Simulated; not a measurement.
# LuNb4: a trial structure relaxed

Aim: relax a trial structure of LuNb4 and see where it ends.

Program: an electronic-structure code. Level of theory: DFT PBE, scalar-relativistic, plane waves, PAW. These are calculated values, not measurements.

## (1) Starting point

Symmetry: Im-3m, No. 229, cubic system. Conventional cell: a = 5.568 Å, b = 5.568 Å, c = 5.568 Å, α = 90.00°, β = 90.00°, γ = 90.00°. Lu (site symmetry m-3m) has 8 Nb at 2.41 Å as nearest neighbours. Nb (site symmetry -3m) is surrounded by 2 Lu at 2.41 Å.

Coordinates:

```xyz
5
Lattice="-2.7839 2.7839 2.7839 2.7839 -2.7839 2.7839 2.7839 2.7839 -2.7839" Properties=species:S:1:pos:R:3 pbc="T T T"
Lu    0.0000    0.0000    0.0000
Nb    1.3920    1.3920   -1.3920
Nb    1.3920   -1.3920    1.3920
Nb   -1.3920    1.3920    1.3920
Nb    1.3920    1.3920    1.3920
```

Recipe of the guess: species swapped into a database cell of MnGa4 (Im-3m, No. 229), with Lu on the Mn sites and Nb on the Ga sites. Its size is a rough estimate.

## (2) The guess as it stands, on a coarse mesh

input.yaml

```yaml
crystal:
  lattice:
    - [-2.78391352, 2.78391352, 2.78391352]
    - [2.78391352, -2.78391352, 2.78391352]
    - [2.78391352, 2.78391352, -2.78391352]
  atoms:
    - { symbol: Lu, position: [0.0, 0.0, 0.0] }
    - { symbol: Nb, position: [0.0, 0.0, 0.5] }
    - { symbol: Nb, position: [0.0, 0.5, 0.0] }
    - { symbol: Nb, position: [0.5, 0.0, 0.0] }
    - { symbol: Nb, position: [0.5, 0.5, 0.5] }
basis:
  ecutwfc: 420
kpoints:
  mp_grid: { grid: [4, 4, 4] }
hamiltonian:
  xc: pbe
scf:
  occupations: { method: gaussian, width: 0.1 }
  lower_state_search: "off"
output:
  forces: true
  stress: true
  eigenvalues: true
```

On the command line:

```console
$ dft run input.yaml --threads 1 --pin off --max-ram 2048MiB --backend cpu --events-out ev --progress --plain --runs-dir out
```

Standard output (excerpt; [...] marks lines left out):

```text
[...]
SCF converged after 9 iterations
Free energy (F): -32930.016855 eV
[...]
E sigma→0 (E₀):  -32930.001555 eV
Entropy (-TS):   -0.030598 eV (-6.120 meV/atom)
Fermi energy:    19.618261 eV
[...]
--- Forces (eV/Å), atoms counted from 1 ---
  atom   1  Lu    -0.00000000     0.00000000    -0.00000000
  atom   2  Nb     0.00000000    -0.00000000     0.00000000
  atom   3  Nb     0.00000000     0.00000000     0.00000000
  atom   4  Nb     0.00000000    -0.00000000    -0.00000000
  atom   5  Nb     0.00000000    -0.00000000     0.00000000
[...]
--- Stress (GPa, compression-positive) ---
       44.795891       0.000000      -0.000000
       -0.000000      44.795891       0.000000
        0.000000       0.000000      44.795891
  P = ⅓ Tr σ = 44.7959 GPa (447.959 kbar)
--- Band table (eV; the first three rows and the last of 8) ---
[...]
```

Run time: 3.2 s. Hardware: 1 thread of Arm Neoverse V1, shared host; peak memory 0.35 GiB.

Read-out: pressure 44.8 GPa, largest force 0.00 eV/Å, gap on this mesh none (metal). A guess like this is first relaxed loosely on the coarse mesh.

[end of part 1 of 3]
